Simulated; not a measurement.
**Ta: a two-dimensional strain map**

This session takes Ta and sets out to strain the cell in the xy plane and along z independently.

Computed with an electronic-structure code (DFT LDA, scalar-relativistic, plane waves, PAW, unless a step's input says otherwise).

### 1 The system as given

Symmetry: Im-3m, No. 229, cubic system. The conventional cell has a = 3.303 Å, b = 3.303 Å, c = 3.303 Å, α = 90.00°, β = 90.00°, γ = 90.00°. Ta (site symmetry m-3m) is surrounded by 8 Ta at 2.86 Å.

Structure file:

```
CELL_PARAMETERS angstrom
-1.65128 1.65128 1.65128
1.65128 -1.65128 1.65128
1.65128 1.65128 -1.65128
ATOMIC_POSITIONS crystal
Ta 0.00000 0.00000 0.00000
```

The cell is taken as given, not relaxed at this level.

### 2 Zero of the scan

File input.yaml:

```yaml
crystal:
  lattice:
    - [-1.65128, 1.65128, 1.65128]
    - [1.65128, -1.65128, 1.65128]
    - [1.65128, 1.65128, -1.65128]
  atoms:
    - { symbol: Ta, position: [0.0, 0.0, 0.0] }
basis:
  ecutwfc: 420
kpoints:
  mp_grid: { grid: [20, 20, 20] }
hamiltonian:
  xc: lda
scf:
  occupations: { method: gaussian, width: 0.15 }
output:
  forces: true
  stress: true
  eigenvalues: true
```

The log of the run:

```text
Warning: RAYON_NUM_THREADS=1 ignored (pool sized by the plan → 1); use --threads N
Engine: dft, aarch64-unknown-linux-gnu
Pseudopotentials: kind: paw
Pseudopotential: Ta, paw, valence charge 13, recommended cutoff 420 eV (normal), Ta.paw
Functional definition: SPW92
  exchange = slater_x
  correlation = pw_c
Crystal: 1 atoms, lattice volume = 18.010 Å³
Basis set: ecut = 420 eV, 369 PW (Γ)
Bands: 11, of which v1, the nominal top of the filled ones, is band 7 counted from 1 (6 counted from 0)
Symmetry: 48 space group operations
Space group: Im-3m (ITA 229), of the structure as read, at distance tolerance 2.6e-5 Å
k-points: 256 of 8000
Non-local potential: Ta, projectors of the file, l = 0: 3, l = 1: 2, l = 2: 2, l = 3: 1
PAW form: soft (Blöchl's): semilocal exchange-correlation on the pseudo side does not see the compensation charge
PAW frozen core: Ta, regenerated for the run's functional, and the local potential with it (the file was generated under x = pbe(κ = 0.804, μ = 0.2195149727645171), c = pbe(β = 0.06672455060314922))
PAW one-centre angular grid: Ta, 590 points (default); XC on 64 Gauss nodes
Initial density: superposition of atomic densities (neutral atoms: chi_scale 0, normalization atom), corrected by the library's trained network
Initial wavefunctions: pseudopotential atomic-orbital guess
Functional: x = slater, c = lda
SCF iter   1: F=—  HF=-9682.595774 eV  |F-HF|=—  |Δ(HF+E_count)|=         —  Δρ=4.59e-3  dr2=2.68e-3  ethr=1.77e-3  ⟨swp⟩=5.1  Hψ=15546  notcnv=0
preconditioner: auto → none  [metal: Δε(μ)=0.016 eV  Ē_g=8.272 eV  σ=0.150 eV  W_gap=0.06  n_scr=0 (ndim 8)  ℏωp=19.6 eV  f_vac=0.000  D(μ)=1.32/eV (n_scr^D=12)]
SCF iter   2: F=—  HF=-9682.594865 eV  |F-HF|=—  |Δ(HF+E_count)|=   9.08e-4  Δρ=1.94e-3  dr2=2.78e-4  ethr=2.06e-5  ⟨swp⟩=1.6  Hψ=5194  notcnv=0
SCF iter   3: F=—  HF=-9682.594871 eV  |F-HF|=—  |Δ(HF+E_count)|=   5.64e-6  Δρ=4.55e-4  dr2=1.18e-5  ethr=2.14e-6  ⟨swp⟩=1.0  Hψ=2770  notcnv=0
SCF iter   4: F=—  HF=-9682.594871 eV  |F-HF|=—  |Δ(HF+E_count)|=   3.59e-8  Δρ=1.72e-5  dr2=2.95e-8  ethr=9.10e-8  ⟨swp⟩=1.1  Hψ=2790  notcnv=0
iter 5 did not close the SCF: its close was put off for the readings that it lacked (scf_convergence_deferred on its scf_iter line)
SCF iter   5: F=-9682.594871 eV  HF=-9682.594871 eV  |F-HF|=6.79e-9  |Δ(HF+E_count)|=   8.48e-9  Δρ=5.98e-6  dr2=7.61e-9  ethr=2.27e-10  ⟨swp⟩=2.5  Hψ=4594  notcnv=0
SCF iter   6: F=-9682.594871 eV  HF=-9682.594871 eV  |F-HF|=5.17e-10  |Δ(HF+E_count)|=   3.59e-9  Δρ=1.70e-6  dr2=6.04e-10  ethr=5.85e-11  ⟨swp⟩=2.6  Hψ=9594  notcnv=0
SCF 1 converged in 6 iterations: F = -9682.594871 eV  dr2 = 6.04e-10
SCF converged after 6 iterations
Free energy (F): -9682.594871 eV
Harris-Foulkes:  -9682.594871 eV  (|F-HF|=5.17e-10)
Internal energy: -9682.580097 eV  (E = F + TS)
E sigma→0 (E₀):  -9682.587484 eV
Entropy (-TS):   -0.014774 eV (-14.774 meV/atom)
Fermi energy:    18.284018 eV
--- Per-component energies (eV) ---
  E_band       = -107.688462
  E_kinetic    = 366.228049
  E_local      = -553.922084  (includes V_loc(G=0)·N_el)
  E_nonlocal   = 20.614760
  E_hartree    = 190.706156
  E_xc         = -216.759619
  E_vxc        = -203.978397  (∫ρ·V_xc dr)
  E_paw        = -8148.894975  (= ΣΔE_a)
  E_vpaw       = -118.043897  (= ΣTr[D̂ρ^β])
  E_aug_tail   = 0.000157  (compensation charges beyond the density's cutoff)
  E_ewald      = -1340.811443
  E_core_change = 0.258903  (= ΣΔE_core)
  E_smearing   = -0.014774  (= −TS)
  E_closure    = -0.000000  (closes the sum)
  Σ components = -9682.594871   (vs F -9682.594871, Δ=0.00e0)
--- Forces (eV/Å), atoms counted from 1 ---
  atom   1  Ta    -0.00000000     0.00000000     0.00000000
  max |Σ_I F_I| component: 3.00e-31 eV/Å
--- Stress (GPa, compression-positive) ---
       -8.911206       0.000000       0.000000
       -0.000000      -8.911206       0.000000
        0.000000       0.000000      -8.911206
  P = ⅓ Tr σ = -8.9112 GPa (-89.112 kbar)
--- Band table (eV; the first three rows and the last of 256) ---
  k-point 0: bands = ["-48.7747", "-14.7108", "-14.7108", "-14.7108", "10.4281", "18.9721", "18.9721", "18.9721", "22.2271", "22.2271", "33.0094"]
  k-point 1: bands = ["-48.7719", "-14.7423", "-14.7205", "-14.7110", "10.5402", "18.8996", "18.9534", "19.0821", "22.1058", "22.2274", "33.1108"]
  k-point 2: bands = ["-48.7636", "-14.8329", "-14.7486", "-14.7114", "10.8673", "18.6964", "18.8767", "19.4091", "21.8327", "22.2331", "33.3779"]
  k-point 255: bands = ["-48.5714", "-15.5365", "-15.5365", "-15.5365", "14.4871", "14.4871", "25.0806", "25.0806", "25.0806", "26.9696", "26.9696"]
```

Wall time 2.6 s (1 thread of an Arm CPU, shared host); peak memory 0.31 GiB.

The reference gives a free energy of -9682.5949 eV, pressure -8.91 GPa, largest force 0.000 eV/Å and gap on the mesh none (metal).

### 3 Next: a two-dimensional strain map

The cell is strained by p along both x and y and by q along z, with fractional coordinates fixed.

### 4 Point p = -0.030, q = -0.030

input.yaml: that of step 2 with these lines changed.

```diff
@@ -2,5 +2,5 @@
   lattice:
-    - [-1.65128, 1.65128, 1.65128]
-    - [1.65128, -1.65128, 1.65128]
-    - [1.65128, 1.65128, -1.65128]
+    - [-1.6017416, 1.6017416, 1.6017416]
+    - [1.6017416, -1.6017416, 1.6017416]
+    - [1.6017416, 1.6017416, -1.6017416]
   atoms:
```

The log of the run:

```text
Warning: RAYON_NUM_THREADS=1 ignored (pool sized by the plan → 1); use --threads N
[... 6 set-up lines as earlier in the session ...]
Crystal: 1 atoms, lattice volume = 16.438 Å³
Basis set: ecut = 420 eV, 321 PW (Γ)
Bands: 11, of which v1, the nominal top of the filled ones, is band 7 counted from 1 (6 counted from 0)
[... 1 set-up line as earlier in the session ...]
Space group: Im-3m (ITA 229), of the structure as read, at distance tolerance 2.5e-5 Å
k-points: 256 of 8000
[... 7 set-up lines as earlier in the session ...]
SCF iter   1: F=—  HF=-9682.592257 eV  |F-HF|=—  |Δ(HF+E_count)|=         —  Δρ=5.53e-3  dr2=3.81e-3  ethr=1.77e-3  ⟨swp⟩=5.1  Hψ=15639  notcnv=0
preconditioner: auto → none  [metal: Δε(μ)=0.031 eV  Ē_g=9.048 eV  σ=0.150 eV  W_gap=0.12  n_scr=0 (ndim 8)  ℏωp=20.5 eV  f_vac=0.000  D(μ)=1.25/eV (n_scr^D=12)]
SCF iter   2: F=—  HF=-9682.590756 eV  |F-HF|=—  |Δ(HF+E_count)|=   1.50e-3  Δρ=2.22e-3  dr2=3.65e-4  ethr=2.93e-5  ⟨swp⟩=1.3  Hψ=5108  notcnv=0
SCF iter   3: F=—  HF=-9682.590713 eV  |F-HF|=—  |Δ(HF+E_count)|=   4.36e-5  Δρ=5.08e-4  dr2=1.27e-5  ethr=2.81e-6  ⟨swp⟩=1.8  Hψ=3124  notcnv=0
SCF iter   4: F=—  HF=-9682.590713 eV  |F-HF|=—  |Δ(HF+E_count)|=   8.91e-8  Δρ=2.52e-5  dr2=3.29e-8  ethr=9.79e-8  ⟨swp⟩=1.3  Hψ=2868  notcnv=0
iter 5 did not close the SCF: its close was put off for the readings that it lacked (scf_convergence_deferred on its scf_iter line)
SCF iter   5: F=-9682.590713 eV  HF=-9682.590713 eV  |F-HF|=1.12e-9  |Δ(HF+E_count)|=   6.38e-9  Δρ=3.85e-6  dr2=1.34e-9  ethr=2.53e-10  ⟨swp⟩=2.1  Hψ=4430  notcnv=0
SCF iter   6: F=-9682.590713 eV  HF=-9682.590713 eV  |F-HF|=5.46e-12  |Δ(HF+E_count)|=  6.69e-10  Δρ=2.91e-7  dr2=9.45e-12  ethr=1.03e-11  ⟨swp⟩=2.2  Hψ=9216  notcnv=0
SCF 1 converged in 6 iterations: F = -9682.590713 eV  dr2 = 9.45e-12
SCF converged after 6 iterations
Free energy (F): -9682.590713 eV
Harris-Foulkes:  -9682.590713 eV  (|F-HF|=5.46e-12)
Internal energy: -9682.576795 eV  (E = F + TS)
E sigma→0 (E₀):  -9682.583754 eV
Entropy (-TS):   -0.013917 eV (-13.917 meV/atom)
Fermi energy:    20.297388 eV
--- Per-component energies (eV) ---
  E_band       = -80.856221
  E_kinetic    = 369.937221
  E_local      = -501.170042  (includes V_loc(G=0)·N_el)
  E_nonlocal   = 21.787583
  E_hartree    = 176.591964
  E_xc         = -218.119162
  E_vxc        = -205.709373  (∫ρ·V_xc dr)
  E_paw        = -8149.583567  (= ΣΔE_a)
  E_vpaw       = -118.885753  (= ΣTr[D̂ρ^β])
  E_aug_tail   = 0.000145  (compensation charges beyond the density's cutoff)
  E_ewald      = -1382.279839
  E_core_change = 0.258903  (= ΣΔE_core)
  E_smearing   = -0.013917  (= −TS)
  E_closure    = -0.000000  (closes the sum)
  Σ components = -9682.590713   (vs F -9682.590713, Δ=0.00e0)
--- Forces (eV/Å), atoms counted from 1 ---
  atom   1  Ta     0.00000000     0.00000000     0.00000000
  max |Σ_I F_I| component: 1.11e-31 eV/Å
--- Stress (GPa, compression-positive) ---
       11.170475       0.000000      -0.000000
       -0.000000      11.170475      -0.000000
       -0.000000      -0.000000      11.170475
  P = ⅓ Tr σ = 11.1705 GPa (111.705 kbar)
--- Band table (eV; the first three rows and the last of 256) ---
  k-point 0: bands = ["-46.5552", "-12.3468", "-12.3468", "-12.3468", "12.1039", "20.9671", "20.9671", "20.9671", "24.5587", "24.5587", "35.3790"]
  k-point 1: bands = ["-46.5510", "-12.3898", "-12.3597", "-12.3471", "12.2299", "20.8840", "20.9459", "21.0912", "24.4148", "24.5577", "35.4962"]
  k-point 2: bands = ["-46.5388", "-12.5134", "-12.3971", "-12.3481", "12.5954", "20.6523", "20.8587", "21.4603", "24.0972", "24.5614", "35.8109"]
  k-point 255: bands = ["-46.2543", "-13.4375", "-13.4375", "-13.4375", "15.9156", "15.9156", "27.8632", "27.8632", "27.8632", "29.8487", "29.8487"]
```

Wall time 2.5 s (1 thread of an Arm CPU, shared host); peak memory 0.31 GiB.

### 5 p = -0.030, q = 0.000

input.yaml: that of step 4 with these lines changed.

```diff
@@ -2,5 +2,5 @@
   lattice:
-    - [-1.6017416, 1.6017416, 1.6017416]
-    - [1.6017416, -1.6017416, 1.6017416]
-    - [1.6017416, 1.6017416, -1.6017416]
+    - [-1.6017416, 1.6017416, 1.65128]
+    - [1.6017416, -1.6017416, 1.65128]
+    - [1.6017416, 1.6017416, -1.65128]
   atoms:
```

The log of the run:

```text
Warning: RAYON_NUM_THREADS=1 ignored (pool sized by the plan → 1); use --threads N
[... 6 set-up lines as earlier in the session ...]
Crystal: 1 atoms, lattice volume = 16.946 Å³
Basis set: ecut = 420 eV, 337 PW (Γ)
Bands: 11, of which v1, the nominal top of the filled ones, is band 7 counted from 1 (6 counted from 0)
Symmetry: 16 space group operations
Space group: I4/mmm (ITA 139), of the structure as read, at distance tolerance 2.6e-5 Å
k-points: 641 of 8000
[... 7 set-up lines as earlier in the session ...]
SCF iter   1: F=—  HF=-9682.610927 eV  |F-HF|=—  |Δ(HF+E_count)|=         —  Δρ=5.18e-3  dr2=3.37e-3  ethr=1.77e-3  ⟨swp⟩=5.1  Hψ=38791  notcnv=0
preconditioner: auto → none  [metal: Δε(μ)=0.010 eV  Ē_g=8.781 eV  σ=0.150 eV  W_gap=0.04  n_scr=0 (ndim 8)  ℏωp=20.2 eV  f_vac=0.000  D(μ)=1.27/eV (n_scr^D=12)]
SCF iter   2: F=—  HF=-9682.609680 eV  |F-HF|=—  |Δ(HF+E_count)|=   1.25e-3  Δρ=2.11e-3  dr2=3.32e-4  ethr=2.59e-5  ⟨swp⟩=1.5  Hψ=13026  notcnv=0
SCF iter   3: F=—  HF=-9682.609655 eV  |F-HF|=—  |Δ(HF+E_count)|=   2.50e-5  Δρ=4.86e-4  dr2=1.22e-5  ethr=2.55e-6  ⟨swp⟩=1.3  Hψ=7348  notcnv=0
SCF iter   4: F=—  HF=-9682.609656 eV  |F-HF|=—  |Δ(HF+E_count)|=   4.17e-7  Δρ=2.32e-5  dr2=3.36e-8  ethr=9.40e-8  ⟨swp⟩=1.3  Hψ=7306  notcnv=0
iter 5 did not close the SCF: its close was put off for the readings that it lacked (scf_convergence_deferred on its scf_iter line)
SCF iter   5: F=-9682.609656 eV  HF=-9682.609656 eV  |F-HF|=2.66e-9  |Δ(HF+E_count)|=   3.71e-9  Δρ=4.04e-6  dr2=2.97e-9  ethr=2.58e-10  ⟨swp⟩=2.2  Hψ=11315  notcnv=0
SCF iter   6: F=-9682.609656 eV  HF=-9682.609656 eV  |F-HF|=4.55e-11  |Δ(HF+E_count)|=   1.50e-9  Δρ=5.52e-7  dr2=5.38e-11  ethr=2.28e-11  ⟨swp⟩=2.6  Hψ=24605  notcnv=0
SCF 1 converged in 6 iterations: F = -9682.609656 eV  dr2 = 5.38e-11
SCF converged after 6 iterations
Free energy (F): -9682.609656 eV
Harris-Foulkes:  -9682.609656 eV  (|F-HF|=4.55e-11)
Internal energy: -9682.595390 eV  (E = F + TS)
E sigma→0 (E₀):  -9682.602523 eV
Entropy (-TS):   -0.014266 eV (-14.266 meV/atom)
Fermi energy:    19.608880 eV
--- Per-component energies (eV) ---
  E_band       = -89.988337
  E_kinetic    = 368.658877
  E_local      = -518.873979  (includes V_loc(G=0)·N_el)
  E_nonlocal   = 21.375452
  E_hartree    = 181.282694
  E_xc         = -217.658939
  E_vxc        = -205.123847  (∫ρ·V_xc dr)
  E_paw        = -8149.341628  (= ΣΔE_a)
  E_vpaw       = -118.590550  (= ΣTr[D̂ρ^β])
  E_aug_tail   = 0.000143  (compensation charges beyond the density's cutoff)
  E_ewald      = -1368.296912
  E_core_change = 0.258903  (= ΣΔE_core)
  E_smearing   = -0.014266  (= −TS)
  E_closure    = 0.000000  (closes the sum)
  Σ components = -9682.609656   (vs F -9682.609656, Δ=0.00e0)
--- Forces (eV/Å), atoms counted from 1 ---
  atom   1  Ta     0.00000000     0.00000000     0.00000000
  max |Σ_I F_I| component: 9.86e-32 eV/Å
--- Stress (GPa, compression-positive) ---
        5.133583       0.000000       0.000000
        0.000000       5.133583       0.000000
        0.000000       0.000000       1.066951
  P = ⅓ Tr σ = 3.7780 GPa (37.780 kbar)
--- Band table (eV; the first three rows and the last of 641) ---
  k-point 0: bands = ["-47.3074", "-13.1564", "-13.1512", "-13.1512", "11.5239", "20.1630", "20.1630", "20.5653", "23.4724", "24.0354", "34.2154"]
  k-point 1: bands = ["-47.3036", "-13.1899", "-13.1688", "-13.1521", "11.6476", "20.0774", "20.2839", "20.5357", "23.4813", "23.8962", "34.4294"]
  k-point 2: bands = ["-47.2927", "-13.3011", "-13.2045", "-13.1546", "12.0073", "19.8392", "20.4217", "20.6434", "23.5129", "23.5932", "35.0523"]
  k-point 640: bands = ["-47.0436", "-14.2078", "-14.1162", "-14.1162", "15.3803", "15.4805", "26.8210", "26.9622", "26.9622", "28.3483", "29.1187"]
```

It took 6.1 s on 1 thread of an Arm CPU, shared host; peak memory 0.38 GiB.

### 6 p = -0.030, q = 0.030

input.yaml: that of step 5 with these lines changed.

```diff
@@ -2,5 +2,5 @@
   lattice:
-    - [-1.6017416, 1.6017416, 1.65128]
-    - [1.6017416, -1.6017416, 1.65128]
-    - [1.6017416, 1.6017416, -1.65128]
+    - [-1.6017416, 1.6017416, 1.7008184]
+    - [1.6017416, -1.6017416, 1.7008184]
+    - [1.6017416, 1.6017416, -1.7008184]
   atoms:
```

The log of the run:

```text
Warning: RAYON_NUM_THREADS=1 ignored (pool sized by the plan → 1); use --threads N
[... 6 set-up lines as earlier in the session ...]
Crystal: 1 atoms, lattice volume = 17.454 Å³
Basis set: ecut = 420 eV, 337 PW (Γ)
Bands: 11, of which v1, the nominal top of the filled ones, is band 7 counted from 1 (6 counted from 0)
[... 2 set-up lines as earlier in the session ...]
k-points: 641 of 8000
[... 7 set-up lines as earlier in the session ...]
SCF iter   1: F=—  HF=-9682.600540 eV  |F-HF|=—  |Δ(HF+E_count)|=         —  Δρ=5.12e-3  dr2=3.41e-3  ethr=1.77e-3  ⟨swp⟩=5.1  Hψ=38724  notcnv=0
preconditioner: auto → none  [metal: Δε(μ)=0.001 eV  Ē_g=8.523 eV  σ=0.150 eV  W_gap=0.00  n_scr=0 (ndim 8)  ℏωp=19.9 eV  f_vac=0.000  D(μ)=1.32/eV (n_scr^D=14)]
SCF iter   2: F=—  HF=-9682.599358 eV  |F-HF|=—  |Δ(HF+E_count)|=   1.18e-3  Δρ=2.08e-3  dr2=3.34e-4  ethr=2.62e-5  ⟨swp⟩=1.5  Hψ=12822  notcnv=0
SCF iter   3: F=—  HF=-9682.599338 eV  |F-HF|=—  |Δ(HF+E_count)|=   1.97e-5  Δρ=4.78e-4  dr2=1.26e-5  ethr=2.57e-6  ⟨swp⟩=1.1  Hψ=7056  notcnv=0
SCF iter   4: F=—  HF=-9682.599339 eV  |F-HF|=—  |Δ(HF+E_count)|=   8.34e-7  Δρ=2.53e-5  dr2=4.23e-8  ethr=9.72e-8  ⟨swp⟩=1.2  Hψ=7125  notcnv=0
iter 5 did not close the SCF: its close was put off for the readings that it lacked (scf_convergence_deferred on its scf_iter line)
SCF iter   5: F=-9682.599339 eV  HF=-9682.599339 eV  |F-HF|=4.46e-9  |Δ(HF+E_count)|=   1.39e-8  Δρ=4.99e-6  dr2=5.06e-9  ethr=3.26e-10  ⟨swp⟩=2.4  Hψ=11748  notcnv=0
SCF iter   6: F=-9682.599339 eV  HF=-9682.599339 eV  |F-HF|=9.09e-11  |Δ(HF+E_count)|=   2.54e-9  Δρ=8.25e-7  dr2=1.11e-10  ethr=3.89e-11  ⟨swp⟩=2.7  Hψ=24804  notcnv=0
SCF 1 converged in 6 iterations: F = -9682.599339 eV  dr2 = 1.11e-10
SCF converged after 6 iterations
Free energy (F): -9682.599339 eV
Harris-Foulkes:  -9682.599339 eV  (|F-HF|=9.09e-11)
Internal energy: -9682.584544 eV  (E = F + TS)
E sigma→0 (E₀):  -9682.591941 eV
Entropy (-TS):   -0.014795 eV (-14.795 meV/atom)
Fermi energy:    18.975153 eV
--- Per-component energies (eV) ---
  E_band       = -98.639806
  E_kinetic    = 367.481515
  E_local      = -536.054385  (includes V_loc(G=0)·N_el)
  E_nonlocal   = 21.000914
  E_hartree    = 185.908657
  E_xc         = -217.222668
  E_vxc        = -204.568374  (∫ρ·V_xc dr)
  E_paw        = -8149.119720  (= ΣΔE_a)
  E_vpaw       = -118.317176  (= ΣTr[D̂ρ^β])
  E_aug_tail   = 0.000138  (compensation charges beyond the density's cutoff)
  E_ewald      = -1354.837897
  E_core_change = 0.258903  (= ΣΔE_core)
  E_smearing   = -0.014795  (= −TS)
  E_closure    = 0.000000  (closes the sum)
  Σ components = -9682.599339   (vs F -9682.599339, Δ=0.00e0)
--- Forces (eV/Å), atoms counted from 1 ---
  atom   1  Ta    -0.00000000     0.00000000    -0.00000000
  max |Σ_I F_I| component: 8.63e-32 eV/Å
--- Stress (GPa, compression-positive) ---
       -0.144623       0.000000       0.000000
        0.000000      -0.144623      -0.000000
       -0.000000       0.000000      -7.278526
  P = ⅓ Tr σ = -2.5226 GPa (-25.226 kbar)
--- Band table (eV; the first three rows and the last of 641) ---
  k-point 0: bands = ["-48.0230", "-13.9209", "-13.9130", "-13.9130", "10.9819", "19.4308", "19.4308", "20.1793", "22.4536", "23.4866", "33.1503"]
  k-point 1: bands = ["-48.0197", "-13.9479", "-13.9326", "-13.9144", "11.1034", "19.3430", "19.5481", "20.1420", "22.4709", "23.3547", "33.3659"]
  k-point 2: bands = ["-48.0099", "-14.0479", "-13.9666", "-13.9184", "11.4576", "19.0986", "19.8969", "20.0034", "22.5264", "23.0722", "33.9924"]
  k-point 640: bands = ["-47.7923", "-14.9288", "-14.7649", "-14.7649", "14.8735", "15.0677", "25.8477", "26.1117", "26.1117", "26.9382", "28.4387"]
```

Wall time 6.2 s (1 thread of an Arm CPU, shared host); peak memory 0.39 GiB.

### 7 At p = 0.000, q = -0.030

input.yaml: that of step 6 with these lines changed.

```diff
@@ -2,5 +2,5 @@
   lattice:
-    - [-1.6017416, 1.6017416, 1.7008184]
-    - [1.6017416, -1.6017416, 1.7008184]
-    - [1.6017416, 1.6017416, -1.7008184]
+    - [-1.65128, 1.65128, 1.6017416]
+    - [1.65128, -1.65128, 1.6017416]
+    - [1.65128, 1.65128, -1.6017416]
   atoms:
```

The log of the run:

```text
[... 28 lines left out ...]
SCF 1 converged in 6 iterations: F = -9682.610783 eV  dr2 = 2.94e-10
SCF converged after 6 iterations
Free energy (F): -9682.610783 eV
Harris-Foulkes:  -9682.610783 eV  (|F-HF|=2.44e-10)
Internal energy: -9682.595992 eV  (E = F + TS)
E sigma→0 (E₀):  -9682.603387 eV
Entropy (-TS):   -0.014791 eV (-14.791 meV/atom)
Fermi energy:    18.939244 eV
--- Per-component energies (eV) ---
  E_band       = -98.933233
  E_kinetic    = 367.423072
  E_local      = -536.469833  (includes V_loc(G=0)·N_el)
  E_nonlocal   = 20.984694
  E_hartree    = 185.992697
  E_xc         = -217.205993
  E_vxc        = -204.547128  (∫ρ·V_xc dr)
  E_paw        = -8149.112256  (= ΣΔE_a)
  E_vpaw       = -118.310009  (= ΣTr[D̂ρ^β])
  E_aug_tail   = 0.000146  (compensation charges beyond the density's cutoff)
  E_ewald      = -1354.467421
  E_core_change = 0.258903  (= ΣΔE_core)
  E_smearing   = -0.014791  (= −TS)
  E_closure    = 0.000000  (closes the sum)
  Σ components = -9682.610783   (vs F -9682.610783, Δ=0.00e0)
--- Forces (eV/Å), atoms counted from 1 ---
  atom   1  Ta     0.00000000     0.00000000    -0.00000000
  max |Σ_I F_I| component: 3.54e-32 eV/Å
--- Stress (GPa, compression-positive) ---
       -4.156711       0.000000       0.000000
        0.000000      -4.156711      -0.000000
        0.000000      -0.000000      -0.343766
  P = ⅓ Tr σ = -2.8857 GPa (-28.857 kbar)
--- Band table (eV; the first three rows and the last of 641) ---
  k-point 0: bands = ["-48.0474", "-13.9434", "-13.9434", "-13.9360", "10.9657", "19.3630", "19.7662", "19.7662", "22.6960", "23.2587", "33.6068"]
  k-point 1: bands = ["-48.0442", "-13.9784", "-13.9461", "-13.9431", "11.0797", "19.3517", "19.6958", "19.8787", "22.5725", "23.2493", "33.7144"]
  k-point 2: bands = ["-48.0350", "-14.0792", "-13.9754", "-13.9423", "11.4116", "19.2980", "19.4986", "20.2131", "22.2909", "23.2278", "33.9985"]
  k-point 640: bands = ["-47.8160", "-14.8748", "-14.8748", "-14.7904", "14.9086", "14.9993", "25.9423", "25.9423", "26.0788", "27.6437", "27.6437"]
```

Wall time 6.1 s (1 thread of an Arm CPU, shared host); peak memory 0.39 GiB.

(Continued in part 2 of 2.)
